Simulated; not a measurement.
# MgCd2S3: one candidate of a structure search, part 2 of 2

Aim: relax a trial structure of MgCd2S3 and see where it ends.

DFT PBE, scalar-relativistic, plane waves, PAW. The steps go on from the part before.

**4. Relaxation on the finer mesh**

The end of the coarse run is made exact in the group found at a tolerance of 0.06 Å and reduced to its primitive cell.

Input file input.yaml:

```yaml
crystal:
  lattice:
    - [-1.9191234414, 1.9191234414, 8.1481140627]
    - [1.9191234414, -1.9191234414, 8.1481140627]
    - [1.9191234414, 1.9191234414, -8.1481140627]
  atoms:
    - { symbol: Mg, position: [0.5, 0.5, 0.0] }
    - { symbol: Cd, position: [0.8332626814, 0.8332626814, 0.0] }
    - { symbol: Cd, position: [0.1667373186, 0.1667373186, 0.0] }
    - { symbol: S, position: [0.0, 0.0, 0.0] }
    - { symbol: S, position: [0.6632655434, 0.6632655434, 0.0] }
    - { symbol: S, position: [0.3367344566, 0.3367344566, 0.0] }
basis:
  ecutwfc: 420
kpoints:
  mp_grid: { grid: [10, 10, 10] }
hamiltonian:
  xc: pbe
scf:
  occupations: { method: gaussian, width: 0.02 }
output:
  forces: true
  stress: true
  eigenvalues: true
relax:
  adjacent_minimum: "off"
  f_tol: 0.01
  max_steps: 80
  cell: { stress_tol: 0.05 }
```

On the command line:

```bash
$ dft run input.yaml --threads 1 --pin off --max-ram 2560MiB --backend cpu --events-out ev --progress --plain --runs-dir out
```

The program printed:

```text
Warning: RAYON_NUM_THREADS=1 ignored (pool sized by the plan → 1); use --threads N
basis.fft_grid_basis auto: the FFT boxes are laid along the combinations [[1, 0, 1], [0, 1, 1], [0, 0, 1]] of the cell's own vectors, 3.838, 3.838 and 8.588 Å long. The dense box has 27×27×60 points. Along the cell's own vectors, as sized, it would have 60×60×60, 4.94 times as many. Of the 16 symmetry operations that the crystal satisfies within crystal.symmetry.tolerance (time reversal apart; of a slab, those that keep its plane) the dense box along the cell's own vectors carries 16, and the one as laid loses 12 of those. basis.fft_grid_basis: typed keeps the cell's own vectors: state it where this run's energies or levels are differenced outside the engine with another run's, or held beside a run that keeps those vectors.
Engine: dft, aarch64-unknown-linux-gnu
Pseudopotentials: kind: paw
Pseudopotential: Mg, paw, valence charge 10, recommended cutoff 420 eV (normal), Mg.paw
Pseudopotential: Cd, paw, valence charge 20, recommended cutoff 420 eV (normal), Cd.paw
Pseudopotential: S, paw, valence charge 6, recommended cutoff 420 eV (normal), S.paw
Functional definition: PBE
  parameter kappa = 0.804
  parameter beta = 0.06672455060314922
  exchange = pbe_x(kappa = kappa, mu = beta*pi^2/3)
  correlation = pbe_c(beta = beta)
Crystal: 6 atoms, lattice volume = 120.039 Å³
Basis set: ecut = 420 eV, 2343 PW (Γ), FFT grids on a1+a3, a2+a3, a3, exchange–correlation on 54×54×120 points (8 copies of the dense FFT grid, shifted against one another)
Bands: 41, of which v1, the nominal top of the filled ones, is band 34 counted from 1 (33 counted from 0)
Symmetry: 16 space group operations
Space group: I4/mmm (ITA 139), of the structure as read, at distance tolerance 4.9e-5 Å
k-points: 102 of 1000
Non-local potential: Mg, projectors of the file, l = 0: 3, l = 1: 2, l = 2: 1
Non-local potential: Cd, projectors of the file, l = 0: 3, l = 1: 2, l = 2: 2, l = 3: 1
Non-local potential: S, projectors of the file, l = 0: 2, l = 1: 2, l = 2: 2
PAW form: soft (Blöchl's): semilocal exchange-correlation on the pseudo side does not see the compensation charge
PAW one-centre angular grid: Mg, 110 points (default); XC on 64 Gauss nodes
PAW one-centre angular grid: Cd, 590 points (default); XC on 64 Gauss nodes
PAW one-centre angular grid: S, 110 points (default); XC on 64 Gauss nodes
Initial density: superposition of atomic densities (neutral atoms: chi_scale 0, normalization atom), corrected by the library's trained network
Initial wavefunctions: pseudopotential atomic-orbital guess
Functional: x = pbe(κ = 0.804, μ = 0.2195149727645171), c = pbe(β = 0.06672455060314922)
SCF iter   1: F=—  HF=-21143.745986 eV  |F-HF|=—  |Δ(HF+E_count)|=         —  Δρ=9.64e-4  dr2=3.64e-3  ethr=1.77e-3  ⟨swp⟩=6.7  Hψ=16021  notcnv=0  defer=3
preconditioner: auto → Resta (q_TF=auto, 2.482 Å⁻¹)  ε∞=5.1  [insulator: Δε(μ)=0.660 eV  Ē_g=11.063 eV  σ=0.020 eV  W_gap=1.00  n_scr=34 (ndim 8)  ℏωp=22.5 eV  f_vac=0.000  D(μ)=0.00/eV (n_scr^D=0)  ε∞_Penn≈5.1]
SCF iter   2: F=—  HF=-21143.746438 eV  |F-HF|=—  |Δ(HF+E_count)|=   4.52e-4  Δρ=5.45e-4  dr2=1.14e-3  ethr=5.35e-6  ⟨swp⟩=2.2  Hψ=7264  notcnv=0  defer=124
SCF iter   3: F=—  HF=-21143.746253 eV  |F-HF|=—  |Δ(HF+E_count)|=   1.85e-4  Δρ=1.77e-4  dr2=9.84e-5  ethr=1.67e-6  ⟨swp⟩=2.0  Hψ=6313  notcnv=0  defer=124
SCF iter   4: F=—  HF=-21143.746376 eV  |F-HF|=—  |Δ(HF+E_count)|=   1.22e-4  Δρ=5.06e-5  dr2=3.17e-6  ethr=1.45e-7  ⟨swp⟩=2.0  Hψ=5953  notcnv=0  defer=124
SCF iter   5: F=—  HF=-21143.746377 eV  |F-HF|=—  |Δ(HF+E_count)|=   1.39e-6  Δρ=2.31e-5  dr2=4.97e-7  ethr=4.66e-9  ⟨swp⟩=2.0  Hψ=7119  notcnv=0  defer=124
SCF iter   6: F=-21143.746377 eV  HF=-21143.746377 eV  |F-HF|=1.09e-8  |Δ(HF+E_count)|=   3.27e-8  Δρ=5.05e-6  dr2=3.02e-8  ethr=1.47e-10  ⟨swp⟩=8.5  Hψ=17232  notcnv=0
SCF 1 converged in 6 iterations: F = -21143.746377 eV  dr2 = 3.02e-8
relax step   1: F+E_penalty+E_count = -21143.74637696 eV  Δ(F+E_penalty+E_count) = +0.000e0 eV  max|allowed force component| = 3.268e-2 eV/Å  Δτ_max = 0.0000 Å  P = -0.371 GPa  Ω = 120.039 Å³  (6 SCF iters, dr2 threshold 1.00e-7 eV, accepted)
Crystal: 6 atoms, lattice volume = 119.187 Å³
Basis set: ecut = 420 eV, 2303 PW (Γ), FFT grids on a1+a3, a2+a3, a3, exchange–correlation on 54×54×120 points (8 copies of the dense FFT grid, shifted against one another)
Initial density: handed on by an earlier stage of this run
Initial wavefunctions: those handed on with the density
iter 1 solved again at ethr=5.33e-7 eV; its pass at ethr=3.10e-3 eV (dr2=3.62e-4 eV) is discarded
SCF iter   1: F=—  HF=-21143.747309 eV  |F-HF|=—  |Δ(HF+E_count)|=         —  Δρ=5.17e-4  dr2=3.79e-4  ethr=5.33e-7  ⟨swp⟩=2.2  Hψ=18770  notcnv=0
preconditioner: auto → Resta (q_TF=auto, 2.485 Å⁻¹)  ε∞=5.1  [insulator: Δε(μ)=0.650 eV  Ē_g=11.107 eV  σ=0.020 eV  W_gap=1.00  n_scr=34 (ndim 8)  ℏωp=22.6 eV  f_vac=0.000  D(μ)=0.00/eV (n_scr^D=0)  ε∞_Penn≈5.1]
SCF iter   2: F=—  HF=-21143.747353 eV  |F-HF|=—  |Δ(HF+E_count)|=   4.43e-5  Δρ=2.43e-4  dr2=5.94e-5  ethr=5.33e-7  ⟨swp⟩=2.1  Hψ=5705  notcnv=0
SCF iter   3: F=—  HF=-21143.747345 eV  |F-HF|=—  |Δ(HF+E_count)|=   8.09e-6  Δρ=6.48e-5  dr2=4.98e-6  ethr=8.74e-8  ⟨swp⟩=2.0  Hψ=6111  notcnv=0
SCF iter   4: F=-21143.747346 eV  HF=-21143.747346 eV  |F-HF|=5.88e-8  |Δ(HF+E_count)|=   8.65e-7  Δρ=1.29e-5  dr2=1.63e-7  ethr=5.66e-10  ⟨swp⟩=3.8  Hψ=17510  notcnv=0
SCF 2 converged in 4 iterations: F = -21143.747346 eV  dr2 = 1.63e-7
relax step   2: F+E_penalty+E_count = -21143.74734629 eV  Δ(F+E_penalty+E_count) = -9.693e-4 eV  max|allowed force component| = 1.306e-2 eV/Å  Δτ_max = 0.0067 Å  P = +0.155 GPa  Ω = 119.187 Å³  energy of the carried Pulay correction = +1.688e-4 eV  (4 SCF iters, dr2 threshold 3.85e-7 eV, accepted)
Crystal: 6 atoms, lattice volume = 119.424 Å³
iter 1 solved again at ethr=1.29e-8 eV; its pass at ethr=3.10e-3 eV (dr2=8.75e-6 eV) is discarded
SCF iter   1: F=—  HF=-21143.747322 eV  |F-HF|=—  |Δ(HF+E_count)|=         —  Δρ=8.34e-5  dr2=7.70e-6  ethr=1.29e-8  ⟨swp⟩=3.0  Hψ=18299  notcnv=0
preconditioner: auto → Resta (q_TF=auto, 2.484 Å⁻¹)  ε∞=5.1  [insulator: Δε(μ)=0.644 eV  Ē_g=11.100 eV  σ=0.020 eV  W_gap=1.00  n_scr=34 (ndim 8)  ℏωp=22.5 eV  f_vac=0.000  D(μ)=0.00/eV (n_scr^D=0)  ε∞_Penn≈5.1]
SCF iter   2: F=—  HF=-21143.747449 eV  |F-HF|=—  |Δ(HF+E_count)|=   1.27e-4  Δρ=4.28e-5  dr2=1.75e-6  ethr=1.13e-8  ⟨swp⟩=2.0  Hψ=6510  notcnv=0
SCF iter   3: F=—  HF=-21143.747449 eV  |F-HF|=—  |Δ(HF+E_count)|=   1.35e-7  Δρ=1.03e-5  dr2=1.11e-7  ethr=2.57e-9  ⟨swp⟩=2.0  Hψ=6310  notcnv=0
SCF iter   4: F=-21143.747449 eV  HF=-21143.747449 eV  |F-HF|=3.64e-12  |Δ(HF+E_count)|=   5.12e-8  Δρ=3.06e-6  dr2=1.02e-8  ethr=1.29e-10  ⟨swp⟩=4.0  Hψ=13579  notcnv=0
SCF 3 converged in 4 iterations: F = -21143.747449 eV  dr2 = 1.02e-8
relax step   3: F+E_penalty+E_count = -21143.74744871 eV  Δ(F+E_penalty+E_count) = -1.024e-4 eV  max|allowed force component| = 2.869e-3 eV/Å  Δτ_max = 0.0018 Å  P = +0.007 GPa  Ω = 119.424 Å³  energy of the carried Pulay correction = +1.216e-4 eV  (4 SCF iters, dr2 threshold 8.80e-8 eV, accepted)
Initial wavefunctions: pseudopotential atomic-orbital guess (no wavefunctions were taken with the density)
iter 1 solved again at ethr=5.65e-8 eV; its pass at ethr=3.10e-3 eV (dr2=3.85e-5 eV) is discarded
SCF iter   1: F=—  HF=-21143.747185 eV  |F-HF|=—  |Δ(HF+E_count)|=         —  Δρ=9.70e-6  dr2=2.64e-8  ethr=5.65e-8  ⟨swp⟩=3.3  Hψ=27033  notcnv=0
preconditioner: auto → Resta (q_TF=auto, 2.484 Å⁻¹)  ε∞=5.1  [insulator: Δε(μ)=0.645 eV  Ē_g=11.100 eV  σ=0.020 eV  W_gap=1.00  n_scr=34 (ndim 8)  ℏωp=22.5 eV  f_vac=0.000  D(μ)=0.00/eV (n_scr^D=0)  ε∞_Penn≈5.1]
SCF iter   2: F=—  HF=-21143.747322 eV  |F-HF|=—  |Δ(HF+E_count)|=   1.37e-4  Δρ=5.09e-6  dr2=1.17e-8  ethr=3.88e-11  ⟨swp⟩=3.0  Hψ=8528  notcnv=0
SCF iter   3: F=—  HF=-21143.747322 eV  |F-HF|=—  |Δ(HF+E_count)|=   6.02e-9  Δρ=1.75e-6  dr2=1.71e-9  ethr=1.71e-11  ⟨swp⟩=2.9  Hψ=6906  notcnv=0
SCF iter   4: F=—  HF=-21143.747322 eV  |F-HF|=—  |Δ(HF+E_count)|=   1.36e-9  Δρ=3.45e-7  dr2=1.28e-10  ethr=2.52e-12  ⟨swp⟩=2.0  Hψ=6105  notcnv=0
SCF iter   5: F=-21143.747322 eV  HF=-21143.747322 eV  |F-HF|=0.00e0  |Δ(HF+E_count)|=  1.35e-10  Δρ=1.25e-7  dr2=1.81e-11  ethr=1.00e-12  ⟨swp⟩=4.0  Hψ=13809  notcnv=0
SCF 4 converged in 5 iterations: F = -21143.747322 eV  dr2 = 1.81e-11
relax step   4: F+E_penalty+E_count = -21143.74732216 eV  Δ(F+E_penalty+E_count) = +1.265e-4 eV  max|allowed force component| = 2.862e-3 eV/Å  Δτ_max = 0.0000 Å  P = +0.007 GPa  Ω = 119.424 Å³  stress off target by 2.98e-2 GPa  SCF on the basis re-selected at this cell (its energy is not comparable with the rows above)  (5 SCF iters)
basis re-selected at this cell: Δ(F+E_penalty+E_count) = +1.265e-4 eV, ΔP = +0.001 GPa vs the last step (what re-selecting the basis moved, of the pressure what is left beyond the Pulay correction that the steps carried, after the strain that the cell walked since its last selection, with what the two solves' SCF thresholds leave and, on support functions, any second-order correction that the steps lacked; it is no measure of the basis error at this ecutwfc). This SCF's stress stands 2.98e-2 GPa from its target on what of the cell is left free (relax.cell.stress_tol is 5.00e-2 GPa) and its largest allowed force component is 2.86e-3 eV/Å (relax.f_tol is 1.00e-2 eV/Å): within both
SCF converged after 5 iterations
Free energy (F): -21143.747322 eV
Harris-Foulkes:  -21143.747322 eV  (|F-HF|=0.00e0)
Internal energy: -21143.747322 eV  (E = F + TS)
E sigma→0 (E₀):  -21143.747322 eV
Fermi energy:    8.940582 eV
--- Per-component energies (eV) ---
  E_band       = -1242.067173
  E_kinetic    = 1406.846535
  E_local      = -9234.779383  (includes V_loc(G=0)·N_el)
  E_nonlocal   = 249.612207
  E_hartree    = 4103.962501
  E_xc         = -674.346286
  E_vxc        = -743.796204  (∫ρ·V_xc dr)
  E_paw        = -10262.667692  (= ΣΔE_a)
  E_vpaw       = -1127.875605  (= ΣTr[D̂ρ^β])
  E_aug_tail   = 0.000029  (compensation charges beyond the density's cutoff)
  E_ewald      = -6732.375234
  E_smearing   = -0.000000  (= −TS)
  E_closure    = -0.000000  (closes the sum)
  Σ components = -21143.747322   (vs F -21143.747322, Δ=0.00e0)
--- Forces (eV/Å), atoms counted from 1 ---
  atom   1  Mg    -0.00000000    -0.00000000    -0.00000000
  atom   2  Cd     0.00000000    -0.00000000     0.00286241
  atom   3  Cd     0.00000000     0.00000000    -0.00286241
  atom   4  S      0.00000000    -0.00000000    -0.00000000
  atom   5  S      0.00000000     0.00000000    -0.00159069
  atom   6  S     -0.00000000     0.00000000     0.00159069
  max |Σ_I F_I| component: 2.17e-19 eV/Å
--- Stress (GPa, compression-positive) ---
       -0.003669       0.000000       0.000000
        0.000000      -0.003669      -0.000000
        0.000000      -0.000000       0.029772
  P = ⅓ Tr σ = 0.0075 GPa (0.075 kbar)
--- Band table (eV; the first three rows and the last of 102) ---
  k-point 0: bands = ["-93.0087", "-93.0087", "-66.7761", "-54.0857", "-54.0848", "-54.0848", "-54.0848", "-54.0844", "-54.0844", "-33.5300", "-33.5300", "-33.5272", "-4.2235", "-3.5650", "-3.1499", "0.8057", "0.8874", "0.9639", "1.0114", "1.0114", "1.0200", "1.0394", "1.0487", "1.1354", "1.1354", "4.9785", "5.4667", "6.7378", "6.7378", "6.9102", "6.9102", "7.9106", "7.9488", "7.9488", "9.8176", "10.3304", "11.5021", "13.7128", "15.0786", "16.3614", "17.1386"]
  k-point 1: bands = ["-93.0087", "-93.0087", "-66.7761", "-54.0857", "-54.0850", "-54.0849", "-54.0847", "-54.0846", "-54.0845", "-33.5301", "-33.5301", "-33.5272", "-4.1071", "-3.4840", "-3.0959", "0.8279", "0.8861", "0.9055", "0.9248", "0.9541", "1.0004", "1.0016", "1.1139", "1.1325", "1.1420", "4.8827", "5.0203", "6.5357", "6.6628", "6.9870", "7.1743", "7.2610", "7.7978", "7.8005", "10.8190", "10.9636", "12.0903", "14.2091", "15.2397", "15.6817", "16.1548"]
  k-point 2: bands = ["-93.0087", "-93.0087", "-66.7760", "-54.0856", "-54.0852", "-54.0852", "-54.0848", "-54.0847", "-54.0847", "-33.5306", "-33.5305", "-33.5271", "-3.8091", "-3.3119", "-2.9724", "0.7499", "0.7535", "0.8893", "0.9217", "0.9273", "0.9593", "0.9840", "1.1270", "1.1583", "1.2092", "4.5948", "4.7585", "6.0187", "6.0936", "6.3019", "7.2500", "7.4025", "7.4294", "7.7199", "12.1933", "12.3797", "13.1521", "14.4664", "14.4690", "15.2423", "15.3851"]
  k-point 101: bands = ["-93.0087", "-93.0087", "-66.7761", "-54.0857", "-54.0849", "-54.0848", "-54.0848", "-54.0845", "-54.0845", "-33.5300", "-33.5300", "-33.5272", "-4.0017", "-3.8771", "-3.1065", "0.8049", "0.8184", "0.8881", "0.9641", "1.0012", "1.0012", "1.0198", "1.1472", "1.1472", "1.5595", "4.3245", "6.4761", "6.4761", "6.5412", "6.5982", "7.3733", "7.3733", "7.7492", "7.7492", "9.2962", "11.8358", "12.5371", "13.6361", "15.6271", "15.6523", "15.7329"]
--- Relaxed structure (3 steps of the walk, 3 accepted, 1 SCFs on fresh bases) ---
  F+E_penalty+E_count = -21143.74732216 eV   max|allowed force component| = 2.862e-3 eV/Å   (the final SCF, on the basis selected at the relaxed cell)
  cell:  # Å, volume = 119.4243 Å³
    - [-1.9153522077454879, 1.9153522077454879, 8.138330960994935]
    - [1.9153522077454879, -1.9153522077454879, 8.138330960994935]
    - [1.9153522077454879, 1.9153522077454879, -8.138330960994935]
  atoms:
    - { symbol: Mg, position: [0.5000000000000001, 0.5000000000000001, -1.5988832521529944e-35] }
    - { symbol: Cd, position: [0.8336408586753976, 0.8336408586753976, -1.2428383477255088e-35] }
    - { symbol: Cd, position: [0.16635914132460247, 0.16635914132460247, -2.8888387549757137e-36] }
    - { symbol: S, position: [-2.8830042006966116e-20, -2.883004200696613e-20, -1.6333767461597148e-35] }
    - { symbol: S, position: [0.6631937817583715, 0.6631937817583715, 2.7069311948232367e-35] }
    - { symbol: S, position: [0.3368062182416287, 0.3368062182416287, 7.59479425202411e-36] }
```

It took 89 s on 1 thread of Arm Neoverse V2, shared host; peak memory 0.61 GiB.

The steps of the relaxation:

| step | E - E(step 1) (eV/cell) | largest force component (eV/Å) | pressure (GPa) | volume (Å³) |
| --- | --- | --- | --- | --- |
| 1 | 0.0000 | 0.0327 | -0.37 | 120.04 |
| 2 | -0.0010 | 0.0131 | 0.16 | 119.19 |
| 3 | -0.0011 | 0.0029 | 0.01 | 119.42 |
| 4 | -0.0009 | 0.0029 | 0.01 | 119.42 |

Step 1 is the start. Step 4 repeats the geometry before it on a plane-wave basis chosen anew for that cell, so its energy need not be comparable with the rows above.

Lengths and angles in the start's conventional setting:

|  | before | after | change |
| --- | --- | --- | --- |
| a (Å) | 3.838 | 3.831 | -0.2 % |
| b (Å) | 3.838 | 3.831 | -0.2 % |
| c (Å) | 16.296 | 16.277 | -0.1 % |
| volume (Å³/atom) | 20.01 | 19.90 | -0.5 % |
| shortest distance (Å) | 2.661 | 2.656 | -0.2 % |
| space group (0.01 Å) | I4/mmm | I4/mmm | same |

The run keeps the 16 symmetry operations of the start, so it could not have lowered the symmetry.

**5. A further run, with the input changed**

Input file input.yaml:

```yaml
crystal:
  lattice:
    - [-1.9153522077, 1.9153522077, 8.138330961]
    - [1.9153522077, -1.9153522077, 8.138330961]
    - [1.9153522077, 1.9153522077, -8.138330961]
  atoms:
    - { symbol: Mg, position: [0.5, 0.5, 0.0] }
    - { symbol: Cd, position: [0.8336408587, 0.8336408587, 0.0] }
    - { symbol: Cd, position: [0.1663591413, 0.1663591413, 0.0] }
    - { symbol: S, position: [0.0, 0.0, 0.0] }
    - { symbol: S, position: [0.6631937818, 0.6631937818, 0.0] }
    - { symbol: S, position: [0.3368062182, 0.3368062182, 0.0] }
basis:
  ecutwfc: 420
kpoints:
  mp_grid: { grid: [10, 10, 10] }
hamiltonian:
  xc: pbe
scf:
  occupations: { method: fixed }
  max_iter: 50
output:
  forces: true
  eigenvalues: true
  stress: true
```

On the command line:

```bash
$ dft run input.yaml --threads 1 --pin off --max-ram 2560MiB --backend cpu --events-out ev --progress --plain --runs-dir out
```

The program printed, shortened:

```text
Warning: RAYON_NUM_THREADS=1 ignored (pool sized by the plan → 1); use --threads N
[...]
[... 5 set-up lines as earlier in the session ...]
[...]
Crystal: 6 atoms, lattice volume = 119.424 Å³
Basis set: ecut = 420 eV, 2303 PW (Γ), FFT grids on a1+a3, a2+a3, a3, exchange–correlation on 54×54×120 points (8 copies of the dense FFT grid, shifted against one another)
Bands: 41, of which v1, the nominal top of the filled ones, is band 34 counted from 1 (33 counted from 0)
[... 2 set-up lines as earlier in the session ...]
k-points: 102 of 1000
[...]
SCF iter   6: F=-21143.747322 eV  HF=-21143.747322 eV  |F-HF|=1.61e-8  |Δ(HF+E_count)|=   2.83e-8  Δρ=4.86e-6  dr2=2.75e-8  ethr=1.47e-10  ⟨swp⟩=9.1  Hψ=18160  notcnv=0
[...]
SCF converged after 6 iterations
Free energy (F): -21143.747322 eV
[...]
E sigma→0 (E₀):  -21143.747322 eV
Fermi energy:    8.618076 eV
[...]
--- Forces (eV/Å), atoms counted from 1 ---
  atom   1  Mg    -0.00000000     0.00000000     0.00000000
  atom   2  Cd    -0.00000000     0.00000000     0.00286049
  atom   3  Cd    -0.00000000     0.00000000    -0.00286049
  atom   4  S      0.00000000     0.00000000     0.00000000
  atom   5  S      0.00000000     0.00000000    -0.00157501
  atom   6  S     -0.00000000     0.00000000     0.00157501
[...]
--- Stress (GPa, compression-positive) ---
       -0.003673      -0.000000      -0.000000
       -0.000000      -0.003673       0.000000
       -0.000000       0.000000       0.029765
  P = ⅓ Tr σ = 0.0075 GPa (0.075 kbar)
--- Band table (eV; the first three rows and the last of 102) ---
[...]
```

Wall time 21 s (1 thread of Arm Neoverse V2, shared host); peak memory 0.57 GiB.

**6. Can this result be trusted?**

The run converged and reported no error. That alone doesn't make the input a sound one.

Fixed occupations are right only where a gap separates filled from empty bands at every k-point. This system has one (0.64 eV on the mesh), so they are sound here.

The occupations need no remedy; a run with other occupations serves as a check.

```
    run     ending       energy change  pressure (GPa)  gap (eV)  force (eV/Å)  cycles  time
 step 4  converged                   0             0.0      0.64          0.00       -  89 s
altered  converged  0.0 meV/atom (σ→0)             0.0      0.64          0.00       6  21 s
```


**7. Results**

The summary covers parts 1 to 2. Changes of volume or cell count from the first structure of part 1.

| quantity | value |
| --- | --- |
| symmetry at the end (tolerance 0.02 Å) | space group I4/mmm (No. 139) |
| conventional cell | a = 3.831 Å, b = 3.831 Å, c = 16.277 Å, α = 90.00°, β = 90.00°, γ = 90.00° |
| volume | 19.90 Å³/atom |
| energy over the elements | -0.81 eV/atom |
| gap on the mesh | 0.64 eV |

In words: The space group I4/mmm (No. 139) is kept, and the volume per atom shrinks by 12.1 % from the first guess. It lies below the elements, which doesn't yet make it stable: competing phases were not computed in this session. No finished test with a distortion of lower symmetry is shown, so the end may be a saddle point.
